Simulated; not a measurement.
**CuI: stress in a strained cell**

Aim: deform CuI (equal xy, yz and zx engineering shear strains of +3 %) and compute stress, forces and field gradients with LAPW, PAW and all-electron datasets made for the crystal.

Program: an electronic-structure code. Level of theory: DFT PBEsol, scalar-relativistic. These are calculated values, not measurements.

### 1 The starting structure

Symmetry: P6_3mc, No. 186, hexagonal system. The conventional cell has a = 4.310 Å, b = 4.310 Å, c = 7.090 Å, α = 90.00°, β = 90.00°, γ = 120.00°. Around Cu (site symmetry 3m) lie 4 I at 2.62 to 2.73 Å. I (site symmetry 3m) is surrounded by 4 Cu at 2.62 to 2.73 Å.

As a file:

```cif
data_structure
_symmetry_space_group_name_H-M 'P6_3mc'
_symmetry_Int_Tables_number 186
_cell_length_a 4.3100
_cell_length_b 4.3100
_cell_length_c 7.0900
_cell_angle_alpha 90.000
_cell_angle_beta 90.000
_cell_angle_gamma 120.000
_cell_volume 114.06
loop_
_atom_site_label
_atom_site_type_symbol
_atom_site_symmetry_multiplicity
_atom_site_Wyckoff_symbol
_atom_site_fract_x
_atom_site_fract_y
_atom_site_fract_z
_atom_site_occupancy
Cu1 Cu 2 b 0.33333 0.66667 0.00000 1
I1 I 2 b 0.33333 0.66667 0.38500 1
```

The file gives the conventional cell by its symmetry; the runs use the cell typed in the input.

Atoms are numbered in the order of the input: Cu1, Cu2, I3, I4.

### 2 The deformed structure

Space group P6_3mc before, P1 after.

### 3 All-electron LAPW

The input, input.yaml:

```yaml
crystal:
  lattice:
    - [4.3100002207, 0.0646500033, 0.0646500033]
    - [-2.0990115652, 3.7002446797, 0.0236635436]
    - [0.10635, 0.10635, 7.09]
  atoms:
    - { symbol: Cu, position: [0.3333333333, 0.6666666667, 0.0] }
    - { symbol: Cu, position: [0.6666666667, 0.3333333333, 0.5] }
    - { symbol: I, position: [0.3333333333, 0.6666666667, 0.385] }
    - { symbol: I, position: [0.6666666667, 0.3333333333, 0.885] }
kpoints:
  mp_grid: { grid: [11, 11, 6] }
  band_path:
    path:
      - [0.0, 0.0, 0.0]
      - [0.0, -0.5, 0.0]
      - [0.0, 0.0, 0.5]
      - [0.0, 0.0, 0.0]
      - [-0.5, 0.0, 0.0]
      - [-0.5, 0.5, -0.5]
      - [0.0, 0.0, 0.0]
      - [-0.5, 0.0, -0.5]
      - [-0.5, 0.5, 0.0]
    npoints: 5
scf:
  occupations: { method: fermi_dirac, width: 0.03 }
hamiltonian:
  xc: pbesol
  pseudopotentials: { kind: all_electron, lapw: { basis_error: 0.001 } }
output:
  forces: true
  stress: true
  eigenvalues: true
```

The run is started by

```bash
$ dft run input.yaml --threads 1 --pin off --max-ram 6144MiB --backend cpu --events-out ev --progress --plain --runs-dir out
```

Log (excerpt; [...] marks lines left out):

```text
LAPW: plane waves up to 8.807 Å⁻¹, error target 1.0e-3 eV per atom; small_component_spin mean_spin; Cu in spheres of 1.276 Å, 19 of its electrons in bands, Dirac shells []; I in spheres of 1.303 Å, 25 of its electrons in bands, Dirac shells []
[...]
Pseudopotentials: kind: all_electron
Pseudopotential: Cu, LAPW, valence charge 19, Koelling and Harmon's equation, gaussian nucleus
Pseudopotential: I, LAPW, valence charge 25, Koelling and Harmon's equation, gaussian nucleus
Functional definition: PBEsol
[...]
Crystal: 4 atoms, lattice volume = 113.983 Å³
Basis set: ecut = 295.5349968448948 eV, 1305 PW (Γ), exchange–correlation at level 2
Bands: 53, of which v1, the nominal top of the filled ones, is band 44 counted from 1 (43 counted from 0)
Symmetry: 1 space group operations
Space group: P1 (ITA 1), of the structure as read, at distance tolerance 4.8e-5 Å
k-points: 364 of 726 (time reversal used)
[...]
SCF iter   1: F=—  HF=-477119.191560 eV  |F-HF|=—  |Δ(HF+E_count)|=         —  Δρ=1.76e-2  dr2=3.30e-1  ethr=3.72e-4  ⟨swp⟩=2.7  Hψ=128742  notcnv=0
[...]
the basis was enlarged: its passes take 158.2 KiB over the memory plan, 1 of 1 planned eigensolver slots
[...]
SCF iter  11: F=-477118.693260 eV  HF=-477118.693260 eV  |F-HF|=1.69e-8  |Δ(HF+E_count)|=   4.64e-7  Δρ=3.89e-6  dr2=2.75e-8  ethr=2.51e-10  ⟨swp⟩=3.0  Hψ=60691  notcnv=0
[...]
NSCF: frozen V_eff on 41 k-points
SCF converged after 11 iterations
Free energy (F): -477118.693260 eV
[...]
E sigma→0 (E₀):  -477118.693260 eV
Fermi energy:    9.332988 eV
[...]
--- Forces (eV/Å), atoms counted from 1 ---
  atom   1  Cu    -0.10195951    -0.03231404     0.13455177
  atom   2  Cu     0.02592664    -0.04157257     0.12669672
  atom   3  I     -0.04967649     0.04188653    -0.12142495
  atom   4  I      0.12570800     0.03199881    -0.13982698
[...]
--- Stress (GPa, compression-positive) ---
       -2.877335      -0.754076      -0.458032
       -0.754076      -2.888859      -0.455647
       -0.458032      -0.455647      -3.589083
  P = ⅓ Tr σ = -3.1184 GPa (-31.184 kbar)
--- Band table (eV; the first three rows and the last of 364) ---
[...]
```

It took 9.7 min on 1 thread of Intel Xeon 6975P-C (Granite Rapids), shared host; peak memory 2.9 GiB.

In short: pressure -3.12 GPa; gap 0.96 eV, direct at Γ; largest force 0.191 eV/Å.

### 4 PAW with frozen cores

The input, input.yaml:

```yaml
crystal:
  lattice:
    - [4.3100002207, 0.0646500033, 0.0646500033]
    - [-2.0990115652, 3.7002446797, 0.0236635436]
    - [0.10635, 0.10635, 7.09]
  atoms:
    - { symbol: Cu, position: [0.3333333333, 0.6666666667, 0.0] }
    - { symbol: Cu, position: [0.6666666667, 0.3333333333, 0.5] }
    - { symbol: I, position: [0.3333333333, 0.6666666667, 0.385] }
    - { symbol: I, position: [0.6666666667, 0.3333333333, 0.885] }
kpoints:
  mp_grid: { grid: [11, 11, 6] }
scf:
  occupations: { method: fermi_dirac, width: 0.03 }
hamiltonian:
  xc: pbesol
  pseudopotentials: { kind: paw }
output:
  forces: true
  stress: true
  eigenvalues: true
  efg: { contact_densities: true }
  write_density: true
  write_potential: true
  elf: true
  volumetric_format: npy
```

The run is started by

```bash
$ dft run input.yaml --threads 1 --pin off --max-ram 6144MiB --backend cpu --events-out ev --progress --plain --runs-dir out
```

Log (excerpt; [...] marks lines left out):

```text
I: output.efg is read without spin–orbit coupling, which moves field gradients at and beside such atoms by some per cent and up to a factor of two; PAW files take it under magnetization.noncollinear and magnetization.spin_orbit
[...]
Pseudopotentials: kind: paw
Pseudopotential: Cu, paw, valence charge 19, recommended cutoff 420 eV (normal)
Pseudopotential: I, paw, valence charge 17, recommended cutoff 420 eV (normal)
Functional definition: PBEsol
[...]
Crystal: 4 atoms, lattice volume = 113.983 Å³
Basis set: ecut = 420 eV, 2221 PW (Γ), exchange–correlation on 60×60×96 points (8 copies of the dense FFT grid, shifted against one another)
Bands: 44, of which v1, the nominal top of the filled ones, is band 36 counted from 1 (35 counted from 0)
Symmetry: 1 space group operations
Space group: P1 (ITA 1), of the structure as read, at distance tolerance 4.8e-5 Å
[...]
--- Stress (GPa, compression-positive) ---
       -2.888692      -0.756061      -0.459181
       -0.756061      -2.900344      -0.456778
       -0.459181      -0.456778      -3.603428
  P = ⅓ Tr σ = -3.1308 GPa (-31.308 kbar)
--- PAW observables at the nuclei: V_zz in 10²¹ V/m², potentials from the cell's mean, atoms counted from 1 ---
  atom   1  Cu V_zz =    -0.937802   η = 0.7540   by run symmetry: allowed
            electrostatic potential = -3754.743698 V   contact ρ = 147237.897400 e/Å³
  atom   2  Cu V_zz =    +0.800785   η = 0.7055   by run symmetry: allowed
            electrostatic potential = -3754.745505 V   contact ρ = 147237.800220 e/Å³
  atom   3  I  V_zz =    +4.046371   η = 0.8736   by run symmetry: allowed
            electrostatic potential = -8887.212741 V   contact ρ = 1601673.356402 e/Å³
  atom   4  I  V_zz =    -3.194610   η = 0.6797   by run symmetry: allowed
            electrostatic potential = -8887.211516 V   contact ρ = 1601673.295426 e/Å³
--- Band table (eV; the first three rows and the last of 364) ---
[...]
```

It took 2.1 min on 1 thread of Intel Xeon 6975P-C (Granite Rapids), shared host; peak memory 1.4 GiB.

Read from it: pressure -3.13 GPa; gap on the k mesh 0.96 eV; largest force 0.191 eV/Å; Vzz Cu1 -0.94 (η = 0.75), Cu2 0.80 (η = 0.71), I3 4.05 (η = 0.87), I4 -3.19 (η = 0.68) (10²¹ V/m²).

Density in a lattice plane of the grid's cell (edges 4.31 and 7.09 Å, at 0.333 of the third edge), which holds Cu and I.

Ten even steps from ' ' (0.02 e/Å³) to '@' (56.72 e/Å³):
```
                  ....      
                ..::::..    
                ..::::      
                            
                            
                            
                            
                            
                ..--::      
                --@@##..    
                ..--::      
                            
                            
                            
                            
                            
                            
                            
                            
                            
```
Columns run along the first of these edges and rows up along the second, over one cell in 14 and 20 even steps from the bottom left corner. Atoms in the plane (fractional): Cu at (0.67, 0.50), I at (0.67, 0.89).

ELF in the same plane.

Values, 12 rows by 8 columns:
```
0.53 0.15 0.22 0.65 0.57 0.20 0.27 0.64
0.58 0.11 0.20 0.65 0.60 0.24 0.35 0.64
0.34 0.04 0.07 0.44 0.70 0.67 0.67 0.69
0.08 0.02 0.03 0.11 0.22 0.22 0.24 0.22
0.15 0.20 0.19 0.16 0.16 0.25 0.21 0.15
0.32 0.58 0.53 0.23 0.20 0.82 0.58 0.16
0.51 0.67 0.66 0.40 0.15 0.25 0.22 0.15
0.52 0.65 0.64 0.45 0.18 0.17 0.16 0.19
0.26 0.46 0.44 0.23 0.07 0.05 0.05 0.08
0.07 0.13 0.12 0.06 0.04 0.05 0.05 0.04
0.14 0.15 0.15 0.20 0.48 0.62 0.60 0.35
0.29 0.15 0.18 0.49 0.66 0.60 0.62 0.69
```
Columns run along the first of these edges and rows up along the second, over one cell in 8 and 12 even steps from the bottom left corner. Atoms in the plane (fractional): Cu at (0.67, 0.50), I at (0.67, 0.89).

Both are smooth fields of the valence electrons: close to the nuclei they are not physical.

The highest ELF values outside the cores: 0.71 on the I–Cu line, 1.2 Å from I; 0.70 beside I, off the lines to its neighbours, 1.2 Å from I.

### 5 Datasets made for this crystal

Edit input.yaml of step 4 so:

```diff
@@ -16,3 +16,3 @@
   xc: pbesol
-  pseudopotentials: { kind: paw }
+  pseudopotentials: { kind: all_electron, datasets: crystal }
 output:
@@ -22,5 +22 @@
   efg: { contact_densities: true }
-  write_density: true
-  write_potential: true
-  elf: true
-  volumetric_format: npy
```

The run is started by

```bash
$ dft run input.yaml --threads 1 --pin off --max-ram 6144MiB --backend cpu --events-out ev --progress --plain --runs-dir out
```

Log:

```text
hamiltonian.pseudopotentials.datasets: crystal makes datasets for this crystal and solves the spheres of its atoms anew in each pass: cutoff 220.0 eV, the density's 1100.0 eV; for an error of 0.50 meV an atom under PBE, 2.0 meV for the cell; an energy difference from a run of another recipe may be off by several times the error for the cell, under r2SCAN by more, where some 0.1 meV an atom stays at smaller errors; Cu in spheres of 1.376 Å, 11 of its electrons in bands, 8 on its site; I in spheres of 1.201 Å, 7 of its electrons in bands, 10 on its site; only band paths and densities of states list, in semicore columns, the levels of the semicore shells that are solved separately: 3s of Cu, 3p of Cu, 4d of I
I: output.efg is read without spin–orbit coupling, which moves field gradients at and beside such atoms by some per cent and up to a factor of two; PAW files take it under magnetization.noncollinear and magnetization.spin_orbit
Engine: dft
Pseudopotentials: kind: all_electron
Pseudopotential: Cu, paw, valence charge 19, recommended cutoff 220 eV (normal), Koelling and Harmon's equation, gaussian nucleus
Pseudopotential: I, paw, valence charge 17, recommended cutoff 220 eV (normal), Koelling and Harmon's equation, gaussian nucleus
Functional definition: PBEsol
  exchange = pbesol_x
  correlation = pbesol_c
Crystal: 4 atoms, lattice volume = 113.983 Å³
Basis set: ecut = 220 eV, 831 PW (Γ), exchange–correlation on 48×48×80 points (8 copies of the dense FFT grid, shifted against one another)
Bands: 22, of which v1, the nominal top of the filled ones, is band 18 counted from 1 (17 counted from 0)
Symmetry: 1 space group operations
Space group: P1 (ITA 1), of the structure as read, at distance tolerance 4.8e-5 Å
k-points: 364 of 726 (time reversal used)
Non-local potential: Cu, projectors of the file, l = 0: 1, l = 1: 1, l = 2: 2
Non-local potential: I, projectors of the file, l = 0: 1, l = 1: 1
PAW form: soft (Blöchl's): semilocal exchange-correlation on the pseudo side does not see the compensation charge
PAW one-centre angular grid: Cu, 590 points (default); XC on its mesh's 1925 points in the sphere
PAW one-centre angular grid: I, 110 points (default); XC on its mesh's 1813 points in the sphere
Initial density: superposition of atomic densities (neutral atoms: chi_scale 0, normalization atom)
Initial wavefunctions: pseudopotential atomic-orbital guess
Functional: x = pbesol(κ = 0.804, μ = 0.12345679012345678), c = pbesol(β = 0.046)
iter 1 solved again at ethr=1.01e-2 eV; its pass at ethr=1.00e-1 eV (dr2=3.63e0 eV) is discarded
SCF iter   1: F=—  HF=-477119.019697 eV  |F-HF|=—  |Δ(HF+E_count)|=         —  Δρ=4.08e-2  dr2=1.92e0  ethr=1.01e-2  ⟨swp⟩=4.7  Hψ=48925  notcnv=0
preconditioner: auto → Resta (q_TF=auto, 2.251 Å⁻¹)  ε∞=10.1  [insulator: Δε(μ)=0.251 eV  Ē_g=6.923 eV  σ=0.030 eV  W_gap=0.97  n_scr=22 (ndim 8)  ℏωp=20.9 eV  f_vac=0.025  D(μ)=0.00/eV (n_scr^D=0)  ε∞_Penn≈10.1]
SCF iter   2: F=—  HF=-477119.235917 eV  |F-HF|=—  |Δ(HF+E_count)|=   2.16e-1  Δρ=1.65e-2  dr2=3.44e-1  ethr=5.34e-3  ⟨swp⟩=4.0  Hψ=24271  notcnv=0  defer=6
SCF iter   3: F=—  HF=-477118.736299 eV  |F-HF|=—  |Δ(HF+E_count)|=   5.00e-1  Δρ=1.33e-2  dr2=1.82e-1  ethr=9.56e-4  ⟨swp⟩=4.1  Hψ=25259  notcnv=0  defer=11
iter 4 solved again at ethr=3.29e-5 eV; its pass at ethr=5.05e-4 eV (dr2=1.19e-2 eV) is discarded
SCF iter   4: F=—  HF=-477118.692168 eV  |F-HF|=—  |Δ(HF+E_count)|=   4.41e-2  Δρ=2.97e-3  dr2=9.81e-3  ethr=3.29e-5  ⟨swp⟩=3.3  Hψ=35998  notcnv=0  defer=58
eigensolver tolerance schedule: the retry pair's looser diagonalisation over-reported the residual by 0.21 of it (diagonalisation noise at 0.23 of the residual, at the tolerance the schedule requests for it); recorded, not acted on — ethr = c·dr2/N_el stays at c = 1.0e-1
SCF iter   5: F=—  HF=-477118.692046 eV  |F-HF|=—  |Δ(HF+E_count)|=   1.22e-4  Δρ=1.13e-3  dr2=1.62e-3  ethr=2.72e-5  ⟨swp⟩=2.8  Hψ=15467  notcnv=0  defer=16
SCF iter   6: F=—  HF=-477118.694737 eV  |F-HF|=—  |Δ(HF+E_count)|=   2.69e-3  Δρ=8.71e-4  dr2=1.19e-3  ethr=4.49e-6  ⟨swp⟩=4.0  Hψ=25582  notcnv=0  defer=13
SCF iter   7: F=—  HF=-477118.694603 eV  |F-HF|=—  |Δ(HF+E_count)|=   1.34e-4  Δρ=3.45e-4  dr2=2.47e-4  ethr=3.29e-6  ⟨swp⟩=2.1  Hψ=14771  notcnv=0  defer=4
SCF iter   8: F=—  HF=-477118.694657 eV  |F-HF|=—  |Δ(HF+E_count)|=   5.36e-5  Δρ=2.39e-4  dr2=7.50e-5  ethr=6.87e-7  ⟨swp⟩=4.0  Hψ=21578  notcnv=0  defer=1
SCF iter   9: F=—  HF=-477118.694645 eV  |F-HF|=—  |Δ(HF+E_count)|=   1.13e-5  Δρ=1.80e-4  dr2=4.21e-5  ethr=2.08e-7  ⟨swp⟩=3.1  Hψ=18339  notcnv=0  defer=1
SCF iter  10: F=—  HF=-477118.694638 eV  |F-HF|=—  |Δ(HF+E_count)|=   7.02e-6  Δρ=4.09e-5  dr2=2.61e-6  ethr=1.17e-7  ⟨swp⟩=3.0  Hψ=17893  notcnv=0  defer=1
SCF iter  11: F=—  HF=-477118.694642 eV  |F-HF|=—  |Δ(HF+E_count)|=   3.35e-6  Δρ=9.43e-6  dr2=1.43e-7  ethr=7.26e-9  ⟨swp⟩=3.0  Hψ=20225  notcnv=0
SCF iter  12: F=—  HF=-477118.694642 eV  |F-HF|=—  |Δ(HF+E_count)|=   3.41e-7  Δρ=3.76e-6  dr2=2.19e-8  ethr=3.97e-10  ⟨swp⟩=3.0  Hψ=19361  notcnv=0
SCF iter  13: F=—  HF=-477118.694692 eV  |F-HF|=—  |Δ(HF+E_count)|=   4.98e-5  Δρ=1.60e-5  dr2=7.62e-8  ethr=6.08e-11  ⟨swp⟩=4.2  Hψ=27243  notcnv=0
SCF iter  14: F=—  HF=-477118.694704 eV  |F-HF|=—  |Δ(HF+E_count)|=   1.21e-5  Δρ=1.03e-4  dr2=1.45e-5  ethr=6.08e-11  ⟨swp⟩=5.8  Hψ=32714  notcnv=0  recentre
SCF iter  15: F=—  HF=-477118.694693 eV  |F-HF|=—  |Δ(HF+E_count)|=   1.13e-5  Δρ=3.98e-5  dr2=1.57e-6  ethr=6.08e-11  ⟨swp⟩=6.0  Hψ=35341  notcnv=0
SCF iter  16: F=—  HF=-477118.694692 eV  |F-HF|=—  |Δ(HF+E_count)|=   5.71e-7  Δρ=1.38e-5  dr2=2.08e-7  ethr=6.08e-11  ⟨swp⟩=4.4  Hψ=26519  notcnv=0
SCF iter  17: F=-477118.694692 eV  HF=-477118.694692 eV  |F-HF|=1.44e-8  |Δ(HF+E_count)|=   3.72e-8  Δρ=2.89e-6  dr2=9.13e-9  ethr=6.08e-11  ⟨swp⟩=4.0  Hψ=24647  notcnv=0
SCF 1 converged in 17 iterations: F = -477118.694676 eV  dr2 = 9.13e-9
  Residual-converged pass: ⟨swp⟩=2.6  Hψ=14993  notcnv=0  max |occ|·‖R‖ = 6.7e-6 eV (tolerance 6.7e-6 eV)  dr2=8.95e-9  dr2_onsite=1.31e-8  max |Δocc| = 4.9e-13
SCF converged after 17 iterations
Free energy (F): -477118.694676 eV
Harris-Foulkes:  -477118.694676 eV  (|F-HF|=1.44e-8)
Internal energy: -477118.694676 eV  (E = F + TS)
E sigma→0 (E₀):  -477118.694676 eV
Past the cutoff: the bands carry plane waves up to 1.75 times it, of which those up to 1.5 times it add -0.000578 eV an atom, each by itself; the spheres take 0.000545 eV an atom off the energy for waves past 1.75 times it
By the cutoff:   a pressure is off by up to 0.008 GPa (1.2 times the spheres' own share and the shells' term, over an atom's volume, and 0.004 GPa: a bound that held against runs at twice the plane waves)
Past the cutoffs: a stress includes 0.0043 GPa for waves and charges beyond them, in addition to the slope of what the spheres take
In the spheres:  the bands' charges fall short by 1.3e-6 e at most (sound up to 1e-3), those of shells solved beside the bands by 3.6e-7 e (sound up to 5e-4)
Fermi energy:    9.333071 eV
--- Per-component energies (eV) ---
  The terms above E_closure are by the made datasets' own strengths, without shells solved beside the bands.
--- Forces (eV/Å), atoms counted from 1 ---
  atom   1  Cu    -0.10210731    -0.03234827     0.13465059
  atom   2  Cu     0.02599289    -0.04162264     0.12678324
  atom   3  I     -0.04973415     0.04193143    -0.12149685
  atom   4  I      0.12584457     0.03203258    -0.13992298
  max |Σ_I F_I| component: 1.40e-5 eV/Å
--- Stress (GPa, compression-positive) ---
       -2.879284      -0.754242      -0.458081
       -0.754242      -2.890860      -0.455660
       -0.458081      -0.455660      -3.592128
  P = ⅓ Tr σ = -3.1208 GPa (-31.208 kbar)
  It holds what live shells' own plane waves past their cutoff add
--- PAW observables at the nuclei: V_zz in 10²¹ V/m², potentials from the cell's mean, atoms counted from 1 ---
  atom   1  Cu V_zz =    -0.936953   η = 0.7544   by run symmetry: allowed
            electrostatic potential = -3753.269664 V   contact ρ = 147308.241110 e/Å³
  atom   2  Cu V_zz =    +0.796990   η = 0.7112   by run symmetry: allowed
            electrostatic potential = -3753.273541 V   contact ρ = 147308.143942 e/Å³
  atom   3  I  V_zz =    +4.063068   η = 0.8760   by run symmetry: allowed
            electrostatic potential = -8885.208080 V   contact ρ = 1601467.453902 e/Å³
  atom   4  I  V_zz =    -3.213180   η = 0.6712   by run symmetry: allowed
            electrostatic potential = -8885.206549 V   contact ρ = 1601467.391920 e/Å³
--- Band table (eV; the first three rows and the last of 364) ---
  k-point 0: bands = ["-5.1451", "-4.6370", "3.4062", "5.1217", "5.1416", "5.1999", "5.2224", "5.3800", "6.9473", "6.9607", "7.0604", "7.0631", "7.1202", "8.1775", "8.2376", "8.6389", "8.7770", "8.8405", "9.8022", "10.6273"]
  k-point 1: bands = ["-5.1145", "-4.6751", "3.5236", "5.1188", "5.1388", "5.1963", "5.2203", "5.2355", "6.9569", "6.9694", "7.0557", "7.0591", "7.1744", "8.2112", "8.2710", "8.3359", "8.7302", "8.7949", "10.2222", "10.6745"]
  k-point 2: bands = ["-5.0287", "-4.7757", "3.8516", "4.8254", "5.1248", "5.1396", "5.1955", "5.2182", "6.9817", "6.9912", "7.0406", "7.0463", "7.3304", "7.9071", "8.3116", "8.3731", "8.6105", "8.6747", "10.7882", "10.8056"]
  k-point 363: bands = ["-4.6579", "-4.4757", "3.4312", "3.7720", "4.6439", "5.0091", "5.1389", "5.2920", "6.8872", "6.9672", "7.0005", "7.0619", "7.1005", "7.1864", "7.3172", "7.4676", "7.8926", "8.0463", "11.5421", "11.9542"]
```

It took 2.7 min on 1 thread of Intel Xeon 6975P-C (Granite Rapids), shared host; peak memory 2.3 GiB.

Read from it: pressure -3.12 GPa; gap on the k mesh 0.96 eV; largest force 0.191 eV/Å; Vzz Cu1 -0.94 (η = 0.75), Cu2 0.80 (η = 0.71), I3 4.06 (η = 0.88), I4 -3.21 (η = 0.67) (10²¹ V/m²).

### 6 Side by side

Stress (GPa, compression positive):

| method | xx | yy | zz | yz | xz | xy |
| --- | --- | --- | --- | --- | --- | --- |
| LAPW | -2.88 | -2.89 | -3.59 | -0.46 | -0.46 | -0.75 |
| PAW | -2.89 | -2.90 | -3.60 | -0.46 | -0.46 | -0.76 |
| crystal datasets | -2.88 | -2.89 | -3.59 | -0.46 | -0.46 | -0.75 |

Forces (eV/Å):

| atom | LAPW x | LAPW y | LAPW z | PAW x | PAW y | PAW z | crystal datasets x | crystal datasets y | crystal datasets z |
| --- | --- | --- | --- | --- | --- | --- | --- | --- | --- |
| Cu1 | -0.102 | -0.032 | 0.135 | -0.102 | -0.032 | 0.135 | -0.102 | -0.032 | 0.135 |
| Cu2 | 0.026 | -0.042 | 0.127 | 0.026 | -0.042 | 0.127 | 0.026 | -0.042 | 0.127 |
| I3 | -0.050 | 0.042 | -0.121 | -0.050 | 0.042 | -0.122 | -0.050 | 0.042 | -0.121 |
| I4 | 0.126 | 0.032 | -0.140 | 0.126 | 0.032 | -0.140 | 0.126 | 0.032 | -0.140 |

| method | pressure (GPa) | gap on the k mesh (eV) | largest force (eV/Å) | Vzz Cu1 (10²¹ V/m²) | Vzz Cu2 (10²¹ V/m²) | Vzz I3 (10²¹ V/m²) | SCF cycles, all passes |
| --- | --- | --- | --- | --- | --- | --- | --- |
| LAPW | -3.12 | 0.96 | 0.191 | – | – | – | 11 |
| PAW | -3.13 | 0.96 | 0.191 | -0.94 | 0.80 | 4.05 | 9 |
| crystal datasets | -3.12 | 0.96 | 0.191 | -0.94 | 0.80 | 4.06 | 17 |

### 7 Outcome

```
                                 quantity                                              value
                                 pressure  LAPW -3.12, PAW -3.13, crystal datasets -3.12 GPa
largest shear or deviatoric stress (LAPW)                                           0.75 GPa
```

In words: The largest part of the stress beyond the pressure is 0.75 GPa in size, in the xy component; the atoms are carried along and not relaxed. No run of the undeformed cell stands beside it, so the pressure holds what the given cell had before the change. PAW: stress within 0.01 GPa of LAPW, forces within 1 meV/Å. Crystal datasets: stress within 0.01 GPa of LAPW, forces within 1 meV/Å. Spin-orbit coupling is left out, though the cell holds I; in elements this heavy it can shift bands and gaps by tenths of an eV.
